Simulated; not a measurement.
# BClH₄O₂Si: one molecule under many settings, part 2 of 2

Gaussian basis; the settings change from run to run. Earlier steps stand in the parts before.

### 6 wPBEh/ANO-RCC-VTZP

Set apart from the defaults: charge +1, multiplicity 2, restricted open-shell orbitals.

in.yaml

```yaml
crystal:
  periodic: [false, false, false]
  atoms:
    - {symbol: O, position_ang: [-1.488844, 0.491114, 0.723104]}
    - {symbol: B, position_ang: [-0.230047, 0.993200, 0.686034]}
    - {symbol: Cl, position_ang: [0.150735, 2.510624, 1.524862]}
    - {symbol: O, position_ang: [0.744522, 0.354718, 0.017872]}
    - {symbol: Si, position_ang: [0.741010, -1.054418, -0.858048]}
    - {symbol: H, position_ang: [-2.103899, 1.027573, 1.228082]}
    - {symbol: H, position_ang: [2.126179, -1.242952, -1.344074]}
    - {symbol: H, position_ang: [-0.193316, -0.936441, -2.003719]}
    - {symbol: H, position_ang: [0.342160, -2.189717, 0.008788]}
basis:
  gaussian: {orbitals: ANO-RCC-VTZP}
total_charge: 1
magnetization: {spin_polarized: false, initial_magnetization: 1}
hamiltonian: {xc: {name: wPBEh}}
```

Command:

```console
$ dft run in.yaml --threads 4 --pin off --events-out ev --progress --plain --max-ram 10444MiB
```

Standard output:

```text
Functional definition: wPBEh
  name "wPBEh"
  cite "Heyd, Scuseria & Ernzerhof, J. Chem. Phys. 118, 8207 (2003) doi:10.1063/1.1564060"
  cite "Krukau, Vydrov, Izmaylov & Scuseria, J. Chem. Phys. 125, 224106 (2006) doi:10.1063/1.2404663"
  cite "Heyd & Scuseria, J. Chem. Phys. 120, 7274 (2004) doi:10.1063/1.1668634"
  cite "Ernzerhof & Perdew, J. Chem. Phys. 109, 3313 (1998) doi:10.1063/1.476928"
  cite "Perdew, Burke & Ernzerhof, Phys. Rev. Lett. 77, 3865 (1996) doi:10.1103/PhysRevLett.77.3865"
  parent pbe
  parameter a = 0.25
  parameter omega = 0.11/bohr
  exchange = wpbe_x - a*pbe_x_sr(omega) + a*exact_x_sr(omega)
  correlation = pbe_c
1657 factors; their error is unknown
113 factors; integrals over basis functions are off by at most 2.6e-6 eV
mean field evaluation 1: about -25261.5952 eV, gradient 1.0e2 eV
mean field evaluation 2: about -25170.1885 eV, gradient 2.2e2 eV
mean field evaluation 4: about -25273.4378 eV, gradient 4.0e1 eV
mean field evaluation 8: about -25277.7306 eV, gradient 1.9e1 eV
mean field evaluation 16: about -25279.7348 eV, gradient 2.6e-1 eV
mean field evaluation 32: about -25279.7467 eV, gradient 1.3e-4 eV
mean field evaluation 64: about -25279.7267 eV, gradient 1.8e0 eV
mean field evaluation 96: about -25240.2040 eV, gradient 7.6e1 eV
mean field evaluation 128: about -25279.7348 eV, gradient 9.0e-2 eV
mean field -25279.74667812 eV, -929.0135551931 hartree, gradient 3.0e-6 eV, S^2 0.750000; 11 other end points of the search recorded, 0 dependent functions left out
reference -25279.74673299 eV, -929.0135572095 hartree; 28, 27 occupied and 186, 187 virtual orbitals, 1657 factors
Total energy: -25279.74673299 eV, -929.0135572095 hartree
Relativity: scalar
```

Wall time 53 s (4 threads of Intel Xeon Platinum 8375C at 2.90GHz, shared host); peak memory 1.5 GiB.

### 7 B97/def2-TZVPD

This run has atoms shaken by 0.03 Å, finite nuclei, a point charge of -1.00 e beside it.

in.yaml

```yaml
crystal:
  periodic: [false, false, false]
  atoms:
    - {symbol: O, position_ang: [-1.471769, 0.552876, 0.729603]}
    - {symbol: B, position_ang: [-0.235185, 0.969318, 0.659981]}
    - {symbol: Cl, position_ang: [0.173001, 2.552976, 1.546506]}
    - {symbol: O, position_ang: [0.791611, 0.398690, 0.016123]}
    - {symbol: Si, position_ang: [0.712232, -1.062619, -0.842684]}
    - {symbol: H, position_ang: [-2.095400, 1.048156, 1.242442]}
    - {symbol: H, position_ang: [2.143573, -1.229052, -1.387224]}
    - {symbol: H, position_ang: [-0.174283, -0.887265, -1.995072]}
    - {symbol: H, position_ang: [0.333145, -2.185313, 0.022302]}
basis:
  gaussian: {orbitals: def2-TZVPD, nuclear_model: gaussian, point_charges: [{charge: -1.00, position_ang: [7.074, 0.173, 0.435]}]}
hamiltonian: {xc: {name: B97}}
```

Launched as before.

Standard output:

```text
Functional definition: B97
  name "B97"
  cite "Becke, J. Chem. Phys. 107, 8554 (1997) doi:10.1063/1.475007"
  parameter cx = 0.1943
  parameter cx0 = 0.8094
  parameter cx1 = 0.5073
  parameter cx2 = 0.7481
  parameter css0 = 0.1737
  parameter css1 = 2.3487
  parameter css2 = -2.4868
  parameter cos0 = 0.9454
  parameter cos1 = 0.7471
  parameter cos2 = -4.5961
  exchange = spin_sum(e_x_unif_s*poly(b97_u_x, cx0, cx1, cx2)) + cx*exact_x
  correlation = spin_sum(e_c_pw_same_spin*poly(b97_u_same, css0, css1, css2))
      + integral(e_c_pw_opposite_spin*poly(b97_u_opposite, cos0, cos1, cos2))
1322 factors; their error is unknown
mean field evaluation 1: about -25231.3151 eV, gradient 7.0e1 eV
mean field evaluation 2: about -25216.4665 eV, gradient 1.1e2 eV
mean field evaluation 4: about -25238.9142 eV, gradient 6.5e0 eV
mean field evaluation 8: about -25238.9831 eV, gradient 3.1e-1 eV
mean field evaluation 16: about -25239.0150 eV, gradient 1.0e-4 eV
mean field -25239.01503607 eV, -927.5166949567 hartree, gradient 2.3e-5 eV, S^2 0.000000; 0 other end points of the search recorded, 0 dependent functions left out
reference -25239.01507862 eV, -927.5166965203 hartree; 28, 28 occupied and 214, 214 virtual orbitals, 1322 factors
Total energy: -25239.01507862 eV, -927.5166965203 hartree
```

Wall time 4.2 s (4 threads of Intel Xeon Platinum 8375C at 2.90GHz, shared host); peak memory 0.57 GiB.

### 8 B3LYP/aug-cc-pVDZ

Options: relativity set to scalar, the search for lower states set to light.

in.yaml

```yaml
crystal:
  periodic: [false, false, false]
  atoms:
    - {symbol: O, position_ang: [-1.488844, 0.491114, 0.723104]}
    - {symbol: B, position_ang: [-0.230047, 0.993200, 0.686034]}
    - {symbol: Cl, position_ang: [0.150735, 2.510624, 1.524862]}
    - {symbol: O, position_ang: [0.744522, 0.354718, 0.017872]}
    - {symbol: Si, position_ang: [0.741010, -1.054418, -0.858048]}
    - {symbol: H, position_ang: [-2.103899, 1.027573, 1.228082]}
    - {symbol: H, position_ang: [2.126179, -1.242952, -1.344074]}
    - {symbol: H, position_ang: [-0.193316, -0.936441, -2.003719]}
    - {symbol: H, position_ang: [0.342160, -2.189717, 0.008788]}
basis:
  gaussian: {orbitals: aug-cc-pVDZ}
hamiltonian: {xc: {name: B3LYP}, pseudopotentials: {relativity: scalar}}
scf: {lower_state_search: light}
```

Launched as before.

Standard output:

```text
Functional definition: B3LYP
  name "B3LYP"
  cite "Stephens, Devlin, Chabalowski & Frisch, J. Phys. Chem. 98, 11623 (1994) doi:10.1021/j100096a001"
  cite "Becke, Phys. Rev. A 38, 3098 (1988) doi:10.1103/PhysRevA.38.3098"
  cite "Lee, Yang & Parr, Phys. Rev. B 37, 785 (1988) doi:10.1103/PhysRevB.37.785"
  cite "Vosko, Wilk & Nusair, Can. J. Phys. 58, 1200 (1980) doi:10.1139/p80-159"
  parameter a0 = 0.2
  parameter ax = 0.72
  parameter ac = 0.81
  exchange = (1 - a0 - ax)*slater_x + ax*b88_x + a0*exact_x
  correlation = (1 - ac)*vwn_rpa_c + ac*lyp_c
1478 factors; their error is unknown
mean field evaluation 1: about -25284.6204 eV, gradient 7.2e1 eV
mean field evaluation 2: about -25263.8457 eV, gradient 1.3e2 eV
mean field evaluation 4: about -25293.6609 eV, gradient 5.6e0 eV
mean field evaluation 8: about -25293.7220 eV, gradient 2.6e-1 eV
mean field evaluation 16: about -25293.8251 eV, gradient 4.7e-5 eV
mean field -25293.82512146 eV, -929.5309284433 hartree, gradient 4.7e-5 eV, S^2 0.000000; 0 other end points of the search recorded, 0 dependent functions left out
reference -25293.82545790 eV, -929.5309408070 hartree; 28, 28 occupied and 131, 131 virtual orbitals, 1478 factors
Total energy: -25293.82545790 eV, -929.5309408070 hartree
Relativity: scalar
```

Wall time 1.8 s (4 threads of Intel Xeon Platinum 8375C at 2.90GHz, shared host); peak memory 0.37 GiB.

### 9 BHLYP/6-31G*

This run has high accuracy.

Edit in.yaml of step 8 so:

```diff
@@ -13,4 +13,4 @@
 basis:
-  gaussian: {orbitals: aug-cc-pVDZ}
-hamiltonian: {xc: {name: B3LYP}, pseudopotentials: {relativity: scalar}}
-scf: {lower_state_search: light}
+  gaussian: {orbitals: "6-31G*"}
+hamiltonian: {xc: {name: BHLYP}}
+accuracy: high
```

Same command.

Standard output:

```text
Functional definition: BHLYP
  name "BHLYP"
  cite "Becke, J. Chem. Phys. 98, 1372 (1993) doi:10.1063/1.464304"
  cite "Becke, Phys. Rev. A 38, 3098 (1988) doi:10.1103/PhysRevA.38.3098"
  cite "Lee, Yang & Parr, Phys. Rev. B 37, 785 (1988) doi:10.1103/PhysRevB.37.785"
  parameter a = 0.5
  exchange = (1 - a)*b88_x + a*exact_x
  correlation = lyp_c
1974 factors; integrals over basis functions are off by at most 3.5e-9 eV
mean field evaluation 1: about -25232.5566 eV, gradient 5.2e1 eV
mean field evaluation 2: about -25231.6538 eV, gradient 5.8e1 eV
mean field evaluation 4: about -25237.0375 eV, gradient 1.6e0 eV
mean field evaluation 8: about -25237.4054 eV, gradient 2.0e-1 eV
mean field evaluation 16: about -25237.4055 eV, gradient 7.1e-5 eV
mean field -25237.40553281 eV, -927.4575468028 hartree, gradient 4.4e-8 eV, S^2 0.000000; 0 other end points of the search recorded, 0 dependent functions left out
reference -25237.40556206 eV, -927.4575478778 hartree; 28, 28 occupied and 63, 63 virtual orbitals, 1974 factors
Total energy: -25237.40556206 eV, -927.4575478778 hartree
```

It took 2.4 s on 4 threads of Intel Xeon Platinum 8375C at 2.90GHz, shared host; peak memory 0.34 GiB.

### 10 wB97M-V/def2-mTZVP

Options: atoms shaken by 0.03 Å, a point charge of 1.00 e beside it.

in.yaml

```yaml
crystal:
  periodic: [false, false, false]
  atoms:
    - {symbol: O, position_ang: [-1.505694, 0.477104, 0.694211]}
    - {symbol: B, position_ang: [-0.217141, 0.949045, 0.651647]}
    - {symbol: Cl, position_ang: [0.161686, 2.500512, 1.529491]}
    - {symbol: O, position_ang: [0.759202, 0.331526, 0.050525]}
    - {symbol: Si, position_ang: [0.803567, -1.077595, -0.862291]}
    - {symbol: H, position_ang: [-2.055293, 1.018753, 1.214673]}
    - {symbol: H, position_ang: [2.080677, -1.219065, -1.357724]}
    - {symbol: H, position_ang: [-0.208494, -0.937074, -2.031949]}
    - {symbol: H, position_ang: [0.351103, -2.205762, 0.030016]}
basis:
  gaussian: {orbitals: def2-mTZVP, point_charges: [{charge: 1.00, position_ang: [4.698, 0.607, 0.617]}]}
hamiltonian: {xc: {name: wB97M-V}}
```

The command is unchanged.

Standard output:

```text
Functional definition: wB97M-V
  name "wB97M-V"
  cite "Mardirossian & Head-Gordon, J. Chem. Phys. 144, 214110 (2016) doi:10.1063/1.4952647"
  cite "Becke, J. Chem. Phys. 107, 8554 (1997) doi:10.1063/1.475007"
  cite "Vydrov & Van Voorhis, J. Chem. Phys. 133, 244103 (2010) doi:10.1063/1.3521275"
  # Of w^i u^j: cxij and so on, Table III.
  parameter omega = 0.3/bohr
  parameter cx = 0.15
  parameter cx01 = 1.007
  parameter cx10 = 0.259
  parameter css00 = 0.443
  parameter css04 = -1.437
  parameter css10 = -4.535
  parameter css20 = -3.390
  parameter css43 = 4.278
  parameter cos00 = 1.000
  parameter cos10 = 1.358
  parameter cos20 = 2.924
  parameter cos21 = -8.812
  parameter cos60 = -1.390
  parameter cos61 = 9.142
  parameter b = 6.0
  parameter c = 0.01
  gx(w, u) = 1 - cx + cx01*u + cx10*w
  gss(w, u) = css00 + css04*u^4 + css10*w + css20*w^2 + css43*w^4*u^3
  gos(w, u) = cos00 + cos10*w + (cos20 + cos21*u)*w^2 + (cos60 + cos61*u)*w^6
  exchange = spin_sum(e_x_unif_sr(omega)*gx(b97_w, b97_u_x)) + cx*exact_x_sr(omega) + exact_x_lr(omega)
  correlation = spin_sum(e_c_pw_mod_same_spin*gss(b97_w, b97_u_same))
      + integral(e_c_pw_mod_opposite_spin*gos(b97_w_opposite, b97_u_opposite)) + vv10(b, c)
1106 factors; their error is unknown
341 factors; integrals over basis functions are off by at most 1.1e-5 eV
mean field evaluation 1: about -25233.9767 eV, gradient 6.2e1 eV
mean field evaluation 2: about -25233.2049 eV, gradient 6.8e1 eV
mean field evaluation 4: about -25240.0347 eV, gradient 1.7e0 eV
mean field evaluation 8: about -25240.0456 eV, gradient 2.4e-2 eV
mean field evaluation 16: about -25240.1211 eV, gradient 4.2e-5 eV
mean field -25240.12113167 eV, -927.5573432205 hartree, gradient 4.2e-5 eV, S^2 0.000000; 0 other end points of the search recorded, 0 dependent functions left out
reference -25240.12118386 eV, -927.5573451382 hartree; 28, 28 occupied and 95, 95 virtual orbitals, 1106 factors
Total energy: -25240.12118386 eV, -927.5573451382 hartree
```

Run time: 3.1 s. Hardware: 4 threads of Intel Xeon Platinum 8375C at 2.90GHz, shared host; peak memory 0.4 GiB.

### 11 The runs in one table

```tsv
level	charge	multiplicity	geometry	functions	energy (eV)	time
CCSD/def2-TZVP	0	1	shaken	191	-25207.856	9 s
BLYP/pcseg-2	0	3	shaken	214	-25235.841	3.3 s
B2PLYP/cc-pVTZ-DK	0	1	relaxed	214	-25291.668	25 s
B97/def2-TZVP	0	3	shaken, point charge	191	-25230.952	22 s
wPBEh/ANO-RCC-VTZP	1	2	relaxed	214	-25279.747	53 s
B97/def2-TZVPD	0	1	shaken, point charge	242	-25239.015	4.2 s
B3LYP/aug-cc-pVDZ	0	1	relaxed	159	-25293.825	1.8 s
BHLYP/6-31G*	0	1	relaxed	91	-25237.406	2.4 s
wB97M-V/def2-mTZVP	0	1	shaken, point charge	123	-25240.121	3.1 s
```

### 12 Summary of results

This closing draws on all 2 parts.

| quantity | value |
| --- | --- |
| runs | 9 |
| quickest | B3LYP/aug-cc-pVDZ, 1.8 s |
| slowest | wPBEh/ANO-RCC-VTZP, 53 s |
| spread of total energies, same state and geometry | 56.4 eV |

What this shows: Run time spans a factor of 29, from B3LYP/aug-cc-pVDZ to wPBEh/ANO-RCC-VTZP. The jobs differ in tasks and options as well as level. The totals spread over 56 eV; they can't be compared across methods or bases. Some of these runs are scalar-relativistic and others not, which shifts the totals of all-electron atoms past neon by several eV an atom and more; core potentials, where a basis has them, take the core out of the total altogether. At the PBE0-D4/def2-TZVP geometry and in the same state, the sound runs without point charges leave forces up to 0.43 eV/Å (B2PLYP/cc-pVTZ-DK).
